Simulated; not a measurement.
# CoSn: shifting one sublattice

The task, for CoSn: map the energy as every Sn atom is pushed off its site.

Program: an electronic-structure code. Level of theory: DFT PBEsol, scalar-relativistic, plane waves, PAW. These are calculated values, not measurements.

1 further run of the same task is left out (set aside as unsound or not needed).

**1. The starting structure**

It takes space group P6/mmm (No. 191, hexagonal). The conventional cell has a = 5.220 Å, b = 5.220 Å, c = 4.168 Å, α = 90.00°, β = 90.00°, γ = 120.00°. Co (site symmetry mmm) has 6 Sn at 2.57 to 2.61 Å and 4 Co at 2.61 Å as nearest neighbours. Sn (site symmetry -6m2) is surrounded by 6 Co at 2.57 Å. Sn (site symmetry 6/mmm) is surrounded by 6 Co at 2.61 Å.

Structure file:

```cif
data_structure
_symmetry_space_group_name_H-M 'P 1'
_symmetry_Int_Tables_number 1
_cell_length_a 5.2197
_cell_length_b 5.2197
_cell_length_c 4.1685
_cell_angle_alpha 90.000
_cell_angle_beta 90.000
_cell_angle_gamma 120.000
_cell_volume 98.36
loop_
_atom_site_label
_atom_site_type_symbol
_atom_site_fract_x
_atom_site_fract_y
_atom_site_fract_z
_atom_site_occupancy
Co1 Co 0.00000 0.50000 0.00000 1
Co2 Co 0.50000 0.50000 0.00000 1
Co3 Co 0.50000 0.00000 0.00000 1
Sn1 Sn 0.66667 0.33333 0.50000 1
Sn2 Sn 0.33333 0.66667 0.50000 1
Sn3 Sn 0.00000 0.00000 0.00000 1
```

It goes back to an entry of the Materials Project.

This cell was relaxed beforehand with the same method: volume 16.39 Å³/atom, gap on the mesh none (metal).

**2. Zero of the scan**

Contents of input.yaml:

```yaml
crystal:
  lattice:
    - [5.2197158162, 0.0, 0.0]
    - [-2.6098579081, 4.5204064974, 0.0]
    - [0.0, 0.0, 4.1684718862]
  atoms:
    - { symbol: Co, position: [0.0, 0.5, 0.0] }
    - { symbol: Co, position: [0.5, 0.5, 0.0] }
    - { symbol: Co, position: [0.5, 0.0, 0.0] }
    - { symbol: Sn, position: [0.6666666667, 0.3333333333, 0.5] }
    - { symbol: Sn, position: [0.3333333333, 0.6666666667, 0.5] }
    - { symbol: Sn, position: [0.0, 0.0, 0.0] }
basis:
  ecutwfc: 420
kpoints:
  mp_grid: { grid: [12, 12, 12] }
hamiltonian:
  xc: pbesol
scf:
  occupations: { method: gaussian, width: 0.15 }
output:
  forces: true
  stress: true
  eigenvalues: true
```

Launch:

```console
$ dft run input.yaml --threads 1 --pin off --max-ram 2560MiB --backend cpu --events-out ev --progress --plain --runs-dir out
```

Standard output, shortened:

```text
Warning: RAYON_NUM_THREADS=1 ignored (pool sized by the plan → 1); use --threads N
[...]
Pseudopotentials: kind: paw
Pseudopotential: Co, paw, valence charge 17, recommended cutoff 420 eV (normal), Co.paw
Pseudopotential: Sn, paw, valence charge 14, recommended cutoff 420 eV (normal), Sn.paw
Functional definition: PBEsol
[...]
Crystal: 6 atoms, lattice volume = 98.356 Å³
Basis set: ecut = 420 eV, 1915 PW (Γ), exchange–correlation on 72×72×60 points (8 copies of the dense FFT grid, shifted against one another)
Bands: 56, of which v1, the nominal top of the filled ones, is band 47 counted from 1 (46 counted from 0)
Symmetry: 24 space group operations
Space group: P6/mmm (ITA 191), of the structure as read, at distance tolerance 4.6e-5 Å
k-points: 133 of 1728
[...]
SCF iter   1: F=—  HF=-33129.258184 eV  |F-HF|=—  |Δ(HF+E_count)|=         —  Δρ=1.24e-2  dr2=7.77e-2  ethr=1.77e-3  ⟨swp⟩=6.7  Hψ=29356  notcnv=0  defer=5
[...]
SCF iter   8: F=-33129.241575 eV  HF=-33129.241575 eV  |F-HF|=3.64e-10  |Δ(HF+E_count)|=   4.90e-8  Δρ=2.22e-6  dr2=4.10e-9  ethr=1.08e-10  ⟨swp⟩=8.5  Hψ=34263  notcnv=0
[...]
SCF converged after 8 iterations
Free energy (F): -33129.241575 eV
[...]
E sigma→0 (E₀):  -33129.221928 eV
Entropy (-TS):   -0.039294 eV (-6.549 meV/atom)
Fermi energy:    15.271218 eV
[...]
--- Forces (eV/Å), atoms counted from 1 ---
  atom   1  Co     0.00000000    -0.00000000     0.00000000
  atom   2  Co     0.00000000    -0.00000000     0.00000000
  atom   3  Co     0.00000000     0.00000000     0.00000000
  atom   4  Sn     0.00000000     0.00000000     0.00000000
  atom   5  Sn    -0.00000000     0.00000000     0.00000000
  atom   6  Sn    -0.00000000     0.00000000     0.00000000
[...]
--- Stress (GPa, compression-positive) ---
       -0.047838       0.000000       0.000000
        0.000000      -0.047838       0.000000
        0.000000       0.000000       0.228484
  P = ⅓ Tr σ = 0.0443 GPa (0.443 kbar)
--- Band table (eV; the first three rows and the last of 133) ---
[...]
```

Run time: 22 s. Hardware: 1 thread of Intel Xeon 6975P-C (Granite Rapids), shared host; peak memory 0.78 GiB.

Reference values: F = -33129.2416 eV; pressure 0.04 GPa; largest force 0.000 eV/Å; gap on the mesh none (metal).

**3. Changing settings: xc_grid 3, occupations.method tetrahedron_uncorrected, width left out**

Edit input.yaml of step 2 so:

```diff
@@ -14,2 +14,3 @@
   ecutwfc: 420
+  xc_grid: 3
 kpoints:
@@ -19,6 +20,6 @@
 scf:
-  occupations: { method: gaussian, width: 0.15 }
+  occupations: { method: tetrahedron_uncorrected }
 output:
   forces: true
+  eigenvalues: true
   stress: true
-  eigenvalues: true
```

Launch:

```console
$ dft run input.yaml --threads 1 --pin off --max-ram 2560MiB --backend cpu --events-out ev --progress --plain --runs-dir out
```

Standard output, shortened:

```text
Warning: RAYON_NUM_THREADS=1 ignored (pool sized by the plan → 1); use --threads N
[...]
Pseudopotentials: kind: paw
Pseudopotential: Co, paw, valence charge 17, recommended cutoff 420 eV (normal), Co.paw
Pseudopotential: Sn, paw, valence charge 14, recommended cutoff 420 eV (normal), Sn.paw
Functional definition: PBEsol
[...]
Crystal: 6 atoms, lattice volume = 98.356 Å³
Basis set: ecut = 420 eV, 1915 PW (Γ), exchange–correlation on 108×108×90 points (27 copies of the dense FFT grid, shifted against one another)
Bands: 56, of which v1, the nominal top of the filled ones, is band 47 counted from 1 (46 counted from 0)
Symmetry: 24 space group operations
Space group: P6/mmm (ITA 191), of the structure as read, at distance tolerance 4.6e-5 Å
k-points: 133 of 1728
[...]
SCF iter   1: F=—  HF=-33129.208707 eV  |F-HF|=—  |Δ(HF+E_count)|=         —  Δρ=1.22e-2  dr2=7.52e-2  ethr=1.77e-3  ⟨swp⟩=6.0  Hψ=27687  notcnv=0
[...]
SCF iter  10: F=-33129.191804 eV  HF=-33129.191804 eV  |F-HF|=8.25e-9  |Δ(HF+E_count)|=   2.93e-8  Δρ=4.57e-6  dr2=1.40e-8  ethr=1.08e-10  ⟨swp⟩=6.9  Hψ=28001  notcnv=0
[...]
SCF converged after 10 iterations
Free energy (F): -33129.191804 eV
[...]
E sigma→0 (E₀):  -33129.191804 eV
Entropy (-TS):   -0.000036 eV (-0.006 meV/atom)
Fermi energy:    15.274720 eV
[...]
--- Forces (eV/Å), atoms counted from 1 ---
  atom   1  Co     0.00000000     0.00000000     0.00000000
  atom   2  Co    -0.00000000     0.00000000     0.00000000
  atom   3  Co    -0.00000000    -0.00000000     0.00000000
  atom   4  Sn     0.00000000     0.00000000     0.00000000
  atom   5  Sn     0.00000000    -0.00000000     0.00000000
  atom   6  Sn     0.00000000     0.00000000     0.00000000
[...]
--- Stress (GPa, compression-positive) ---
       -0.042406       0.000000       0.000000
       -0.000000      -0.042406       0.000000
        0.000000       0.000000       0.332221
  P = ⅓ Tr σ = 0.0825 GPa (0.825 kbar)
--- Band table (eV; the first three rows and the last of 133) ---
[...]
```

Run time: 22 s. Hardware: 1 thread of Intel Xeon 6975P-C (Granite Rapids), shared host; peak memory 0.79 GiB.

```csv
run,ending,energy change,pressure (GPa),gap (eV),force (eV/Å),cycles,time
step 2,converged,0,0.0,0.00,0.00,8,22 s
variant,converged,+5.0 meV/atom (σ→0),0.1,0.00,0.00,10,22 s
```

Changing the numerical grids and smearing moves the energy by +5.0 meV/atom (σ→0 values).

**4. Setting up shifting one sublattice**

Every Sn atom is moved by x along the Cartesian unit vector (0.707, 0.707, 0.000); the cell and all other atoms stay fixed. Forces below are components along that vector, summed over the moved atoms.

**5. Point x = -0.500 Å**

Edit input.yaml of step 2 so:

```diff
@@ -9,5 +9,5 @@
     - { symbol: Co, position: [0.5, 0.0, 0.0] }
-    - { symbol: Sn, position: [0.6666666667, 0.3333333333, 0.5] }
-    - { symbol: Sn, position: [0.3333333333, 0.6666666667, 0.5] }
-    - { symbol: Sn, position: [0.0, 0.0, 0.0] }
+    - { symbol: Sn, position: [0.5598260731, 0.2551205906, 0.5] }
+    - { symbol: Sn, position: [0.2264927398, 0.5884539239, 0.5] }
+    - { symbol: Sn, position: [-0.1068405935, -0.0782127428, 0.0] }
 basis:
```

Launch:

```console
$ dft run input.yaml --threads 1 --pin off --max-ram 2560MiB --backend cpu --events-out ev --progress --plain --runs-dir out
```

Standard output, shortened:

```text
Warning: RAYON_NUM_THREADS=1 ignored (pool sized by the plan → 1); use --threads N
[...]
Pseudopotentials: kind: paw
Pseudopotential: Co, paw, valence charge 17, recommended cutoff 420 eV (normal), Co.paw
Pseudopotential: Sn, paw, valence charge 14, recommended cutoff 420 eV (normal), Sn.paw
Functional definition: PBEsol
[...]
Crystal: 6 atoms, lattice volume = 98.356 Å³
Basis set: ecut = 420 eV, 1915 PW (Γ), exchange–correlation on 72×72×60 points (8 copies of the dense FFT grid, shifted against one another)
Bands: 56, of which v1, the nominal top of the filled ones, is band 47 counted from 1 (46 counted from 0)
Symmetry: 2 space group operations
Space group: Pm (ITA 6), of the structure as read, at distance tolerance 4.6e-5 Å
k-points: 518 of 1728 (time reversal used)
[...]
SCF iter   1: F=—  HF=-33127.115199 eV  |F-HF|=—  |Δ(HF+E_count)|=         —  Δρ=1.22e-2  dr2=8.38e-2  ethr=1.77e-3  ⟨swp⟩=6.8  Hψ=114325  notcnv=0  defer=17
[...]
SCF iter   8: F=-33127.101105 eV  HF=-33127.101105 eV  |F-HF|=2.40e-8  |Δ(HF+E_count)|=   1.28e-8  Δρ=6.40e-6  dr2=3.16e-8  ethr=1.08e-10  ⟨swp⟩=9.0  Hψ=110962  notcnv=0
[...]
SCF converged after 8 iterations
Free energy (F): -33127.101105 eV
[...]
E sigma→0 (E₀):  -33127.082907 eV
Entropy (-TS):   -0.036394 eV (-6.066 meV/atom)
Fermi energy:    15.233109 eV
[...]
--- Forces (eV/Å), atoms counted from 1 ---
  atom   1  Co    -1.71088221    -1.37892128     0.00000000
  atom   2  Co    -2.87623201    -4.49790867     0.00000000
  atom   3  Co    -2.25787683    -1.21044272     0.00000000
  atom   4  Sn     0.38733381     1.20004300    -0.00000000
  atom   5  Sn     1.95220617     1.10934907    -0.00000000
  atom   6  Sn     4.50546997     4.77792967    -0.00000000
[...]
--- Stress (GPa, compression-positive) ---
       10.873873       5.273852      -0.000000
        5.273852      13.308797      -0.000000
       -0.000000      -0.000000       9.463576
  P = ⅓ Tr σ = 11.2154 GPa (112.154 kbar)
--- Band table (eV; the first three rows and the last of 518) ---
[...]
```

Run time: 2.3 min. Hardware: 1 thread of Intel Xeon 6975P-C (Granite Rapids), shared host; peak memory 1.9 GiB.

**6. Point x = 0.375 Å**

Edit input.yaml of step 5 so:

```diff
@@ -9,5 +9,5 @@
     - { symbol: Co, position: [0.5, 0.0, 0.0] }
-    - { symbol: Sn, position: [0.5598260731, 0.2551205906, 0.5] }
-    - { symbol: Sn, position: [0.2264927398, 0.5884539239, 0.5] }
-    - { symbol: Sn, position: [-0.1068405935, -0.0782127428, 0.0] }
+    - { symbol: Sn, position: [0.7467971118, 0.3919928904, 0.5] }
+    - { symbol: Sn, position: [0.4134637785, 0.7253262237, 0.5] }
+    - { symbol: Sn, position: [0.0801304451, 0.0586595571, 0.0] }
 basis:
```

Launch:

```console
$ dft run input.yaml --threads 1 --pin off --max-ram 2560MiB --backend cpu --events-out ev --progress --plain --runs-dir out
```

Standard output, shortened:

```text
Warning: RAYON_NUM_THREADS=1 ignored (pool sized by the plan → 1); use --threads N
[...]
Pseudopotentials: kind: paw
Pseudopotential: Co, paw, valence charge 17, recommended cutoff 420 eV (normal), Co.paw
Pseudopotential: Sn, paw, valence charge 14, recommended cutoff 420 eV (normal), Sn.paw
Functional definition: PBEsol
[...]
Crystal: 6 atoms, lattice volume = 98.356 Å³
Basis set: ecut = 420 eV, 1915 PW (Γ), exchange–correlation on 72×72×60 points (8 copies of the dense FFT grid, shifted against one another)
Bands: 56, of which v1, the nominal top of the filled ones, is band 47 counted from 1 (46 counted from 0)
Symmetry: 2 space group operations
Space group: Pm (ITA 6), of the structure as read, at distance tolerance 4.6e-5 Å
k-points: 518 of 1728 (time reversal used)
[...]
SCF iter   1: F=—  HF=-33128.129005 eV  |F-HF|=—  |Δ(HF+E_count)|=         —  Δρ=1.20e-2  dr2=7.89e-2  ethr=1.77e-3  ⟨swp⟩=6.7  Hψ=113836  notcnv=0  defer=20
[...]
SCF iter   8: F=-33128.114230 eV  HF=-33128.114230 eV  |F-HF|=5.29e-8  |Δ(HF+E_count)|=  7.86e-10  Δρ=9.50e-6  dr2=6.74e-8  ethr=1.08e-10  ⟨swp⟩=8.8  Hψ=111401  notcnv=0
[...]
SCF converged after 8 iterations
Free energy (F): -33128.114230 eV
[...]
E sigma→0 (E₀):  -33128.095767 eV
Entropy (-TS):   -0.036927 eV (-6.155 meV/atom)
Fermi energy:    15.254543 eV
[...]
--- Forces (eV/Å), atoms counted from 1 ---
  atom   1  Co     1.30074115     1.15304832    -0.00000000
  atom   2  Co     1.76071489     2.39633384    -0.00000000
  atom   3  Co     1.52114306     1.08787923    -0.00000000
  atom   4  Sn    -1.39991099    -0.90489913     0.00000000
  atom   5  Sn    -0.44892362    -0.93634200     0.00000000
  atom   6  Sn    -2.73379760    -2.79604233     0.00000000
[...]
--- Stress (GPa, compression-positive) ---
        6.131201       2.855233      -0.000000
        2.855233       6.860609      -0.000000
       -0.000000      -0.000000       5.580587
  P = ⅓ Tr σ = 6.1908 GPa (61.908 kbar)
--- Band table (eV; the first three rows and the last of 518) ---
[...]
```

Wall time 2.2 min (1 thread of Intel Xeon 6975P-C (Granite Rapids), shared host); peak memory 1.9 GiB.

**7. At x = -0.250 Å**

Edit input.yaml of step 6 so:

```diff
@@ -9,5 +9,5 @@
     - { symbol: Co, position: [0.5, 0.0, 0.0] }
-    - { symbol: Sn, position: [0.7467971118, 0.3919928904, 0.5] }
-    - { symbol: Sn, position: [0.4134637785, 0.7253262237, 0.5] }
-    - { symbol: Sn, position: [0.0801304451, 0.0586595571, 0.0] }
+    - { symbol: Sn, position: [0.6132463699, 0.2942269619, 0.5] }
+    - { symbol: Sn, position: [0.2799130366, 0.6275602953, 0.5] }
+    - { symbol: Sn, position: [-0.0534202968, -0.0391063714, 0.0] }
 basis:
```

Launch:

```console
$ dft run input.yaml --threads 1 --pin off --max-ram 2560MiB --backend cpu --events-out ev --progress --plain --runs-dir out
```

Standard output, shortened:

```text
Warning: RAYON_NUM_THREADS=1 ignored (pool sized by the plan → 1); use --threads N
[...]
Pseudopotentials: kind: paw
Pseudopotential: Co, paw, valence charge 17, recommended cutoff 420 eV (normal), Co.paw
Pseudopotential: Sn, paw, valence charge 14, recommended cutoff 420 eV (normal), Sn.paw
Functional definition: PBEsol
[...]
Crystal: 6 atoms, lattice volume = 98.356 Å³
Basis set: ecut = 420 eV, 1915 PW (Γ), exchange–correlation on 72×72×60 points (8 copies of the dense FFT grid, shifted against one another)
Bands: 56, of which v1, the nominal top of the filled ones, is band 47 counted from 1 (46 counted from 0)
Symmetry: 2 space group operations
Space group: Pm (ITA 6), of the structure as read, at distance tolerance 4.6e-5 Å
k-points: 518 of 1728 (time reversal used)
[...]
SCF iter   1: F=—  HF=-33128.778955 eV  |F-HF|=—  |Δ(HF+E_count)|=         —  Δρ=1.20e-2  dr2=7.50e-2  ethr=1.77e-3  ⟨swp⟩=6.6  Hψ=113363  notcnv=0  defer=26
[...]
SCF iter   9: F=-33128.763361 eV  HF=-33128.763361 eV  |F-HF|=3.91e-9  |Δ(HF+E_count)|=   4.11e-9  Δρ=2.73e-6  dr2=5.88e-9  ethr=1.08e-10  ⟨swp⟩=8.8  Hψ=110914  notcnv=0
[...]
SCF converged after 9 iterations
Free energy (F): -33128.763361 eV
[...]
E sigma→0 (E₀):  -33128.744311 eV
Entropy (-TS):   -0.038100 eV (-6.350 meV/atom)
Fermi energy:    15.265631 eV
[...]
--- Forces (eV/Å), atoms counted from 1 ---
  atom   1  Co    -0.87202099    -0.82530200     0.00000000
  atom   2  Co    -0.99852958    -1.17584211     0.00000000
  atom   3  Co    -0.93143146    -0.80790734     0.00000000
  atom   4  Sn     0.41293205     0.63966515    -0.00000000
  atom   5  Sn     0.86077730     0.63300495    -0.00000000
  atom   6  Sn     1.52825189     1.53636388    -0.00000000
[...]
--- Stress (GPa, compression-positive) ---
        2.704084       1.231832      -0.000000
        1.231832       2.842538      -0.000000
       -0.000000      -0.000000       2.654252
  P = ⅓ Tr σ = 2.7336 GPa (27.336 kbar)
--- Band table (eV; the first three rows and the last of 518) ---
[...]
```

Wall time 2.2 min (1 thread of Intel Xeon 6975P-C (Granite Rapids), shared host); peak memory 1.9 GiB.

**8. Results of the scan**

All points in order; energies are free energies above the reference cell:

```csv
x (Å),ΔE (meV/cell),force on the moved atoms (eV/Å),pressure (GPa)
-0.500,2140.5,9.852,11.2
-0.250,478.2,3.968,2.7
0.000,0.0,0.000,0.0
0.375,1127.3,-6.519,6.2
```

**9. Results**

| quantity | value |
| --- | --- |
| force constant along x, from the points at -0.250, 0 and 0.375 Å | 16.48 eV/Å² for the 3 moved atoms together |
| step 3, run with xc_grid 3, occupations.method tetrahedron_uncorrected, width left out (against step 2) | +5.0 meV/atom |

**Reading.** Near the site the force constant is 16.48 eV/Å² for the 3 atoms together, 5.49 on average. The step of 0.38 Å is wide, so anharmonic terms mix in. The undisturbed cell stays the lowest of the sampled points. Spin polarisation is off in the runs that give these values; a magnetic solution could lie lower.
